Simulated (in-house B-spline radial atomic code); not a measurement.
# Bi³¹⁺: binding energies from hole states

How tightly is each shell of Bi³¹⁺ bound, and how much do the other electrons relax when one leaves?

Program: in-house B-spline radial atomic code version 1. Level of theory: Dirac-Hartree-Fock, average of configuration, Fermi nucleus, basis-set limit. These are calculated values, not measurements, unless marked.

## 1. The atom as given

* element: bismuth (Z = 83)
* charge: +31
* electrons: 52
* configuration: [Kr] 4d10 4f6
* Hamiltonian: Dirac-Coulomb
* nucleus: Fermi, rms radius 5.521 fm

Outer shells as boxes (Hund's rule):

[Kr] 4d10 4f6
```
[Kr] core
4d [↑↓][↑↓][↑↓][↑↓][↑↓]
4f [↑ ][↑ ][↑ ][↑ ][↑ ][↑ ][  ]
```

The boxes draw the filling by Hund's rule, which heavy ions in jj coupling don't follow; these runs average over all states of the configuration.

The run's settings:

```ini
Z = 83
electrons = 52.0
configuration = [Kr] 4d10 4f6
hamiltonian = dirac
method = hf
spin_polarised = False
nucleus = fermi
rms_radius = 5.5211
mass_number = 209
atomic_mass = 208.980398599
speed_of_light = 137.035999084
```

The reference is known from an earlier run: -21083.033489 hartree in all. Up to eight levels, counted from the top:

```tsv
orbital	occupation	energy (eV)	<r> (bohr)
3d5/2	6	-3701.18	0.1586
4s1/2	2	-1965.61	0.3640
4p1/2	2	-1830.93	0.3627
4p3/2	4	-1684.84	0.3902
4d3/2	4	-1464.73	0.3854
4d5/2	6	-1435.80	0.3938
4f5/2	2.57143	-1171.46	0.3728
4f7/2	3.42857	-1164.13	0.3765
```

## 2. The 3d5/2 hole

In configurations, a minus sign after the shell means j = l − 1/2 and a plus sign j = l + 1/2; the count of electrons follows.

Changes to the settings of step 1:

```diff
@@ -1,4 +1,4 @@
 Z = 83
-electrons = 52.0
-configuration = [Kr] 4d10 4f6
+electrons = 51.0
+configuration = 1s2 2s2 2p6 3s2 3p6 3d-4 3d+5 4s2 4p6 4d10 4f6
 hamiltonian = dirac
```

From the run's result record (rounded, not every field):

```text
{
  "status": "converged",
  "scf [iteration, energy, orbital gradient]": [
    [1, -20836.9049896, 4.79],
    [2, -20938.0769064, 1.67],
    [3, -20946.3426452, 0.581],
    [4, -20947.4387571, 0.201],
    [5, -20947.5841112, 0.0613],
    [6, -20947.5982058, 0.00177],
    [7, -20947.5982185, 2.1e-05],
    [8, -20947.5982185, 4.97e-07]
  ],
  "energy [hartree]": {"total": -20947.5982185, "kinetic": 24558.1675304, "nuclear": -50878.3016076, "coulomb": 5706.41546382, "exact_exchange": -333.879605208},
  "breit [hartree]": {"gaunt": 28.52724, "retardation": -3.008055, "frequency_dependence": -0.5986001},
  "qed [hartree]": {"self_energy": 22.01434, "uehling": -4.747753, "wichmann_kroll": 0.2221545},
  "recoil [hartree]": 0.03345411,
  "total_with_corrections [hartree]": -20905.1554401,
  "orbitals [hartree, bohr; first row names the columns]": [
    ["name", "occ", "eps", "<r>"],
    ["1s1/2", 2.0, -3394.8654, 0.015794],
    ["2s1/2", 2.0, -652.65637, 0.065723],
    ["2p1/2", 2.0, -627.88762, 0.05394],
    ["2p3/2", 4.0, -542.32379, 0.062911],
    ["3s1/2", 2.0, -192.8389, 0.16966],
    ["3p1/2", 2.0, -181.89798, 0.16032],
    ["3p3/2", 4.0, -162.01894, 0.17625],
    ["3d3/2", 4.0, -144.60222, 0.15282],
    ["3d5/2", 5.0, -140.40072, 0.15857],
    ["4s1/2", 2.0, -74.853728, 0.36075],
    ["4p1/2", 2.0, -69.929961, 0.35898],
    ["4p3/2", 4.0, -64.408735, 0.38598],
    ["4d3/2", 4.0, -56.389356, 0.37964],
    ["4d5/2", 6.0, -55.249391, 0.38725],
    ["4f5/2", 2.5714, -45.653091, 0.36412],
    ["4f7/2", 3.4286, -45.306568, 0.36835]
  ],
  "sum_r [bohr^k]": {"-1": 613.0562, "1": 12.31629, "2": 4.439703},
  "energy_minus_base [hartree]": 135.43527,
  "energy_minus_base_with_corrections [hartree]": 135.294202
}
```

It took 1.6 s on 1 thread, shared host.

energy_minus_base is the energy less that of the reference run.

Radial density 4πr²n(r) and radial functions P(r) = rR(r):

```tsv
r (bohr)	4πr²n	3d5/2	4f7/2
0.00126	18.67	0.0001	0.0000
0.00182	30.59	0.0002	0.0000
0.00263	48.08	0.0006	0.0000
0.00379	70.97	0.0017	0.0000
0.00547	96.48	0.0048	0.0000
0.00791	116.9	0.0133	0.0001
0.0114	122.2	0.0355	0.0003
0.0165	112.6	0.0921	0.0014
0.0238	110.0	0.2235	0.0050
0.0344	135.8	0.5033	0.0177
0.0496	156.0	1.0091	0.0573
0.0717	130.6	1.7415	0.1678
0.104	127.6	2.4324	0.4288
0.149	136.0	2.5321	0.8845
0.216	80.10	1.7738	1.4625
0.312	83.14	0.7318	1.7519
0.450	58.24	0.1565	1.3954
0.650	9.389	0.0172	0.6402
0.939	0.2434	0.0013	0.1318
1.36	0.0005543	0.0000	0.0081
```

On the record's full grid the radial density has clear maxima near r = 0.011, 0.050, 0.12, 0.31 bohr.

## 3. The 4s hole

Changes to the settings of step 2:

```diff
@@ -2,3 +2,3 @@
 electrons = 51.0
-configuration = 1s2 2s2 2p6 3s2 3p6 3d-4 3d+5 4s2 4p6 4d10 4f6
+configuration = 1s2 2s2 2p6 3s2 3p6 3d10 4s1 4p6 4d10 4f6
 hamiltonian = dirac
```

From the record:

```text
{
  "status": "converged",
  "scf [iteration, energy, orbital gradient]": [
    [1, -20910.4397553, 4.4],
    [2, -21002.2214176, 1.18],
    [3, -21009.7726062, 0.432],
    [4, -21010.7615921, 0.157],
    [5, -21010.891663, 0.0484],
    [6, -21010.9044067, 0.00181],
    [7, -21010.9044206, 2.29e-05],
    [8, -21010.9044206, 3.9e-07]
  ],
  "energy [hartree]": {"total": -21010.9044206, "kinetic": 24598.6464125, "nuclear": -51046.932472, "coulomb": 5774.65611507, "exact_exchange": -337.274476154},
  "breit [hartree]": {"gaunt": 28.6134, "retardation": -3.023208, "frequency_dependence": -0.6006816},
  "qed [hartree]": {"self_energy": 21.9213, "uehling": -4.727244, "wichmann_kroll": 0.2212305},
  "recoil [hartree]": 0.03324079,
  "total_with_corrections [hartree]": -20968.4663884,
  "orbitals [hartree, bohr; first row names the columns]": [
    ["name", "occ", "eps", "<r>"],
    ["1s1/2", 2.0, -3392.3563, 0.015793],
    ["2s1/2", 2.0, -649.98947, 0.065752],
    ["2p1/2", 2.0, -625.17403, 0.05395],
    ["2p3/2", 4.0, -539.77192, 0.06295],
    ["3s1/2", 2.0, -191.23327, 0.17034],
    ["3p1/2", 2.0, -180.16812, 0.1609],
    ["3p3/2", 4.0, -160.65616, 0.17687],
    ["3d3/2", 4.0, -142.72004, 0.15364],
    ["3d5/2", 6.0, -138.62144, 0.15848],
    ["4s1/2", 1.0, -74.494406, 0.36227],
    ["4p1/2", 2.0, -69.268983, 0.36112],
    ["4p3/2", 4.0, -63.839496, 0.38838],
    ["4d3/2", 4.0, -55.907933, 0.38257],
    ["4d5/2", 6.0, -54.825887, 0.39083],
    ["4f5/2", 2.5714, -45.222134, 0.36843],
    ["4f7/2", 3.4286, -44.944778, 0.37201]
  ],
  "sum_r [bohr^k]": {"-1": 615.0876, "1": 12.19434, "2": 4.384595},
  "energy_minus_base [hartree]": 72.1290681,
  "energy_minus_base_with_corrections [hartree]": 71.9832541
}
```

Run time: 1.6 s. Hardware: 1 thread, shared host.

## 4. The 4p1/2 hole

Changes to the settings of step 3:

```diff
@@ -2,3 +2,3 @@
 electrons = 51.0
-configuration = 1s2 2s2 2p6 3s2 3p6 3d10 4s1 4p6 4d10 4f6
+configuration = 1s2 2s2 2p6 3s2 3p6 3d10 4s2 4p-1 4p+4 4d10 4f6
 hamiltonian = dirac
```

From the record:

```text
{
  "status": "converged",
  "scf [iteration, energy, orbital gradient]": [
    [1, -20915.6921715, 4.15],
    [2, -21007.2603752, 1.18],
    [3, -21014.7341673, 0.435],
    [4, -21015.7155517, 0.159],
    [5, -21015.8450775, 0.0467],
    [6, -21015.8576881, 0.00183],
    [7, -21015.8577021, 2.44e-05],
    [8, -21015.8577021, 3.65e-07]
  ],
  "energy [hartree]": {"total": -21015.8577021, "kinetic": 24605.380887, "nuclear": -51057.2414923, "coulomb": 5773.6608578, "exact_exchange": -337.657954511},
  "breit [hartree]": {"gaunt": 28.55825, "retardation": -3.016414, "frequency_dependence": -0.6014715},
  "qed [hartree]": {"self_energy": 21.99993, "uehling": -4.743515, "wichmann_kroll": 0.2219348},
  "recoil [hartree]": 0.03341308,
  "total_with_corrections [hartree]": -20973.4055767,
  "orbitals [hartree, bohr; first row names the columns]": [
    ["name", "occ", "eps", "<r>"],
    ["1s1/2", 2.0, -3392.5037, 0.015793],
    ["2s1/2", 2.0, -650.08815, 0.065741],
    ["2p1/2", 2.0, -625.17507, 0.053956],
    ["2p3/2", 4.0, -539.8402, 0.062947],
    ["3s1/2", 2.0, -191.32392, 0.17015],
    ["3p1/2", 2.0, -180.10285, 0.16108],
    ["3p3/2", 4.0, -160.69106, 0.17687],
    ["3d3/2", 4.0, -142.7169, 0.15363],
    ["3d5/2", 6.0, -138.64527, 0.15847],
    ["4s1/2", 2.0, -74.217923, 0.3626],
    ["4p1/2", 1.0, -69.54914, 0.36074],
    ["4p3/2", 4.0, -63.986222, 0.38808],
    ["4d3/2", 4.0, -55.768142, 0.38283],
    ["4d5/2", 6.0, -54.876778, 0.39069],
    ["4f5/2", 2.5714, -45.178515, 0.36843],
    ["4f7/2", 3.4286, -44.965307, 0.37197]
  ],
  "sum_r [bohr^k]": {"-1": 615.2121, "1": 12.19448, "2": 4.383663},
  "energy_minus_base [hartree]": 67.1757867,
  "energy_minus_base_with_corrections [hartree]": 67.0440658
}
```

It took 1.5 s on 1 thread, shared host.

## 5. The 4p3/2 hole

Changes to the settings of step 4:

```diff
@@ -2,3 +2,3 @@
 electrons = 51.0
-configuration = 1s2 2s2 2p6 3s2 3p6 3d10 4s2 4p-1 4p+4 4d10 4f6
+configuration = 1s2 2s2 2p6 3s2 3p6 3d10 4s2 4p-2 4p+3 4d10 4f6
 hamiltonian = dirac
```

From the record:

```text
{
  "status": "converged",
  "scf [iteration, energy, orbital gradient]": [
    [1, -20921.1415939, 5.04],
    [2, -21012.5736761, 1.21],
    [3, -21020.0812918, 0.433],
    [4, -21021.0647241, 0.157],
    [5, -21021.194033, 0.0506],
    [6, -21021.2067147, 0.00182],
    [7, -21021.2067283, 3.4e-05],
    [8, -21021.2067283, 8.4e-07],
    [9, -21021.2067283, 8.13e-08]
  ],
  "energy [hartree]": {"total": -21021.2067283, "kinetic": 24624.6921742, "nuclear": -51087.6651826, "coulomb": 5779.76925833, "exact_exchange": -338.002978285},
  "breit [hartree]": {"gaunt": 28.61, "retardation": -3.016601, "frequency_dependence": -0.5921162},
  "qed [hartree]": {"self_energy": 21.99756, "uehling": -4.745789, "wichmann_kroll": 0.2220566},
  "recoil [hartree]": 0.0333324,
  "total_with_corrections [hartree]": -20978.6982841,
  "orbitals [hartree, bohr; first row names the columns]": [
    ["name", "occ", "eps", "<r>"],
    ["1s1/2", 2.0, -3392.2159, 0.015793],
    ["2s1/2", 2.0, -649.91346, 0.065744],
    ["2p1/2", 2.0, -625.06925, 0.053949],
    ["2p3/2", 4.0, -539.63329, 0.062955],
    ["3s1/2", 2.0, -191.18288, 0.17019],
    ["3p1/2", 2.0, -180.06644, 0.16091],
    ["3p3/2", 4.0, -160.51036, 0.1771],
    ["3d3/2", 4.0, -142.60307, 0.15366],
    ["3d5/2", 6.0, -138.49276, 0.1585],
    ["4s1/2", 2.0, -74.15719, 0.36261],
    ["4p1/2", 2.0, -69.354026, 0.36114],
    ["4p3/2", 3.0, -63.96363, 0.38805],
    ["4d3/2", 4.0, -55.877691, 0.38276],
    ["4d5/2", 6.0, -54.707868, 0.3911],
    ["4f5/2", 2.5714, -45.162488, 0.36887],
    ["4f7/2", 3.4286, -44.857647, 0.37243]
  ],
  "sum_r [bohr^k]": {"-1": 615.5786, "1": 12.17373, "2": 4.366378},
  "energy_minus_base [hartree]": 61.8267604,
  "energy_minus_base_with_corrections [hartree]": 61.7513584
}
```

It took 1.5 s on 1 thread, shared host.

## 6. The 4d3/2 hole

Changes to the settings of step 5:

```diff
@@ -2,3 +2,3 @@
 electrons = 51.0
-configuration = 1s2 2s2 2p6 3s2 3p6 3d10 4s2 4p-2 4p+3 4d10 4f6
+configuration = 1s2 2s2 2p6 3s2 3p6 3d10 4s2 4p6 4d-3 4d+6 4f6
 hamiltonian = dirac
```

From the record:

```text
{
  "status": "converged",
  "scf [iteration, energy, orbital gradient]": [
    [1, -20930.1203715, 4.14],
    [2, -21020.9240372, 1.17],
    [3, -21028.2020927, 0.426],
    [4, -21029.1628832, 0.155],
    [5, -21029.29061, 0.0468],
    [6, -21029.3028838, 0.00178],
    [7, -21029.302897, 2.97e-05],
    [8, -21029.302897, 6.53e-07]
  ],
  "energy [hartree]": {"total": -21029.302897, "kinetic": 24633.5332162, "nuclear": -51102.8704294, "coulomb": 5778.75933243, "exact_exchange": -338.725016122},
  "breit [hartree]": {"gaunt": 28.64389, "retardation": -3.025502, "frequency_dependence": -0.5997592},
  "qed [hartree]": {"self_energy": 22.01036, "uehling": -4.745825, "wichmann_kroll": 0.2220641},
  "recoil [hartree]": 0.03337566,
  "total_with_corrections [hartree]": -20986.7642952,
  "orbitals [hartree, bohr; first row names the columns]": [
    ["name", "occ", "eps", "<r>"],
    ["1s1/2", 2.0, -3392.0954, 0.015794],
    ["2s1/2", 2.0, -649.95541, 0.065746],
    ["2p1/2", 2.0, -625.04036, 0.05395],
    ["2p3/2", 4.0, -539.70523, 0.062952],
    ["3s1/2", 2.0, -191.2376, 0.17016],
    ["3p1/2", 2.0, -180.09125, 0.16088],
    ["3p3/2", 4.0, -160.59408, 0.17688],
    ["3d3/2", 4.0, -142.58772, 0.15386],
    ["3d5/2", 6.0, -138.55746, 0.15847],
    ["4s1/2", 2.0, -74.312501, 0.36258],
    ["4p1/2", 2.0, -69.224207, 0.36117],
    ["4p3/2", 4.0, -63.965623, 0.38818],
    ["4d3/2", 3.0, -55.895829, 0.3825],
    ["4d5/2", 6.0, -54.839433, 0.39088],
    ["4f5/2", 2.5714, -45.070122, 0.36868],
    ["4f7/2", 3.4286, -44.911162, 0.37234]
  ],
  "sum_r [bohr^k]": {"-1": 615.7618, "1": 12.17629, "2": 4.36665},
  "energy_minus_base [hartree]": 53.7305918,
  "energy_minus_base_with_corrections [hartree]": 53.6853473
}
```

It took 1.1 s on 1 thread, shared host.

## 7. The 4d5/2 hole

Changes to the settings of step 6:

```diff
@@ -2,3 +2,3 @@
 electrons = 51.0
-configuration = 1s2 2s2 2p6 3s2 3p6 3d10 4s2 4p6 4d-3 4d+6 4f6
+configuration = 1s2 2s2 2p6 3s2 3p6 3d10 4s2 4p6 4d-4 4d+5 4f6
 hamiltonian = dirac
```

From the record:

```text
{
  "status": "converged",
  "scf [iteration, energy, orbital gradient]": [
    [1, -20931.1187478, 4.13],
    [2, -21021.9605337, 1.27],
    [3, -21029.2565045, 0.442],
    [4, -21030.2188447, 0.157],
    [5, -21030.3466045, 0.0477],
    [6, -21030.3589149, 0.00177],
    [7, -21030.3589279, 3.27e-05],
    [8, -21030.3589279, 8.64e-07],
    [9, -21030.3589279, 8.01e-08]
  ],
  "energy [hartree]": {"total": -21030.3589279, "kinetic": 24636.7509886, "nuclear": -51108.8223535, "coulomb": 5780.51830069, "exact_exchange": -338.805863662},
  "breit [hartree]": {"gaunt": 28.6621, "retardation": -3.02558, "frequency_dependence": -0.5989803},
  "qed [hartree]": {"self_energy": 22.00757, "uehling": -4.745779, "wichmann_kroll": 0.2220621},
  "recoil [hartree]": 0.03337582,
  "total_with_corrections [hartree]": -20987.8041667,
  "orbitals [hartree, bohr; first row names the columns]": [
    ["name", "occ", "eps", "<r>"],
    ["1s1/2", 2.0, -3392.0226, 0.015794],
    ["2s1/2", 2.0, -649.89816, 0.065747],
    ["2p1/2", 2.0, -625.03038, 0.053954],
    ["2p3/2", 4.0, -539.61606, 0.062952],
    ["3s1/2", 2.0, -191.20052, 0.17016],
    ["3p1/2", 2.0, -180.07001, 0.1609],
    ["3p3/2", 4.0, -160.54843, 0.17687],
    ["3d3/2", 4.0, -142.61854, 0.15364],
    ["3d5/2", 6.0, -138.47514, 0.1587],
    ["4s1/2", 2.0, -74.293224, 0.36262],
    ["4p1/2", 2.0, -69.394649, 0.36116],
    ["4p3/2", 4.0, -63.858427, 0.38833],
    ["4d3/2", 4.0, -55.901991, 0.38274],
    ["4d5/2", 5.0, -54.807357, 0.3908],
    ["4f5/2", 2.5714, -45.162397, 0.36888],
    ["4f7/2", 3.4286, -44.809948, 0.37239]
  ],
  "sum_r [bohr^k]": {"-1": 615.8335, "1": 12.17035, "2": 4.361528},
  "energy_minus_base [hartree]": 52.6745609,
  "energy_minus_base_with_corrections [hartree]": 52.6454758
}
```

Wall time 1.2 s (1 thread, shared host).

## 8. The 4f hole

Changes to the settings of step 7:

```diff
@@ -2,3 +2,3 @@
 electrons = 51.0
-configuration = 1s2 2s2 2p6 3s2 3p6 3d10 4s2 4p6 4d-4 4d+5 4f6
+configuration = 1s2 2s2 2p6 3s2 3p6 3d10 4s2 4p6 4d10 4f5
 hamiltonian = dirac
```

From the record:

```text
{
  "status": "converged",
  "scf [iteration, energy, orbital gradient]": [
    [1, -20944.353868, 4.12],
    [2, -21032.7138678, 1.12],
    [3, -21039.230764, 0.407],
    [4, -21040.1099244, 0.151],
    [5, -21040.231365, 0.0435],
    [6, -21040.2421223, 0.00149],
    [7, -21040.2421312, 2.23e-05],
    [8, -21040.2421312, 6.29e-07]
  ],
  "energy [hartree]": {"total": -21040.2421312, "kinetic": 24646.9632902, "nuclear": -51128.0009174, "coulomb": 5781.52518651, "exact_exchange": -340.729690453},
  "breit [hartree]": {"gaunt": 28.69494, "retardation": -3.031224, "frequency_dependence": -0.5994173},
  "qed [hartree]": {"self_energy": 22.00884, "uehling": -4.745581, "wichmann_kroll": 0.2220529},
  "recoil [hartree]": 0.03339526,
  "total_with_corrections [hartree]": -20997.6591244,
  "orbitals [hartree, bohr; first row names the columns]": [
    ["name", "occ", "eps", "<r>"],
    ["1s1/2", 2.0, -3391.7866, 0.015794],
    ["2s1/2", 2.0, -649.75284, 0.065756],
    ["2p1/2", 2.0, -624.83912, 0.053961],
    ["2p3/2", 4.0, -539.48058, 0.062965],
    ["3s1/2", 2.0, -191.27492, 0.1702],
    ["3p1/2", 2.0, -180.12201, 0.16094],
    ["3p3/2", 4.0, -160.62392, 0.17693],
    ["3d3/2", 4.0, -142.63676, 0.15369],
    ["3d5/2", 6.0, -138.54538, 0.15852],
    ["4s1/2", 2.0, -74.396955, 0.36246],
    ["4p1/2", 2.0, -69.44084, 0.361],
    ["4p3/2", 4.0, -64.005736, 0.38803],
    ["4d3/2", 4.0, -55.908512, 0.38257],
    ["4d5/2", 6.0, -54.827764, 0.3908],
    ["4f5/2", 2.1429, -45.229801, 0.36834],
    ["4f7/2", 2.8571, -44.953335, 0.37191]
  ],
  "sum_r [bohr^k]": {"-1": 616.0646, "1": 12.18482, "2": 4.37357},
  "energy_minus_base [hartree]": 42.7913575,
  "energy_minus_base_with_corrections [hartree]": 42.7905181
}
```

Run time: 1 s. Hardware: 1 thread, shared host.

## 9. Binding energies

| hole | ΔSCF (eV) | with Breit, QED, recoil (eV) | −ε of the parent (eV) | −ε less ΔSCF (eV) |
| --- | --- | --- | --- | --- |
| 3d5/2 | 3685.38 | 3681.54 | 3701.18 | 15.80 |
| 4s | 1962.73 | 1958.76 | 1965.61 | 2.88 |
| 4p1/2 | 1827.95 | 1824.36 | 1830.93 | 2.99 |
| 4p3/2 | 1682.39 | 1680.34 | 1684.84 | 2.45 |
| 4d3/2 | 1462.08 | 1460.85 | 1464.73 | 2.64 |
| 4d5/2 | 1433.35 | 1432.56 | 1435.80 | 2.45 |
| 4f | 1164.41 | 1164.39 | - | - |

**Reading.** Koopmans' values overshoot, as they freeze the orbitals; relaxation lowers the cost by 15.8 eV for 3d5/2 and 2.45 eV for 4d5/2. A dash stands where an open shell is averaged over j, so that no single parent level belongs to the hole. Values are for the free ion, measured from the vacuum level.
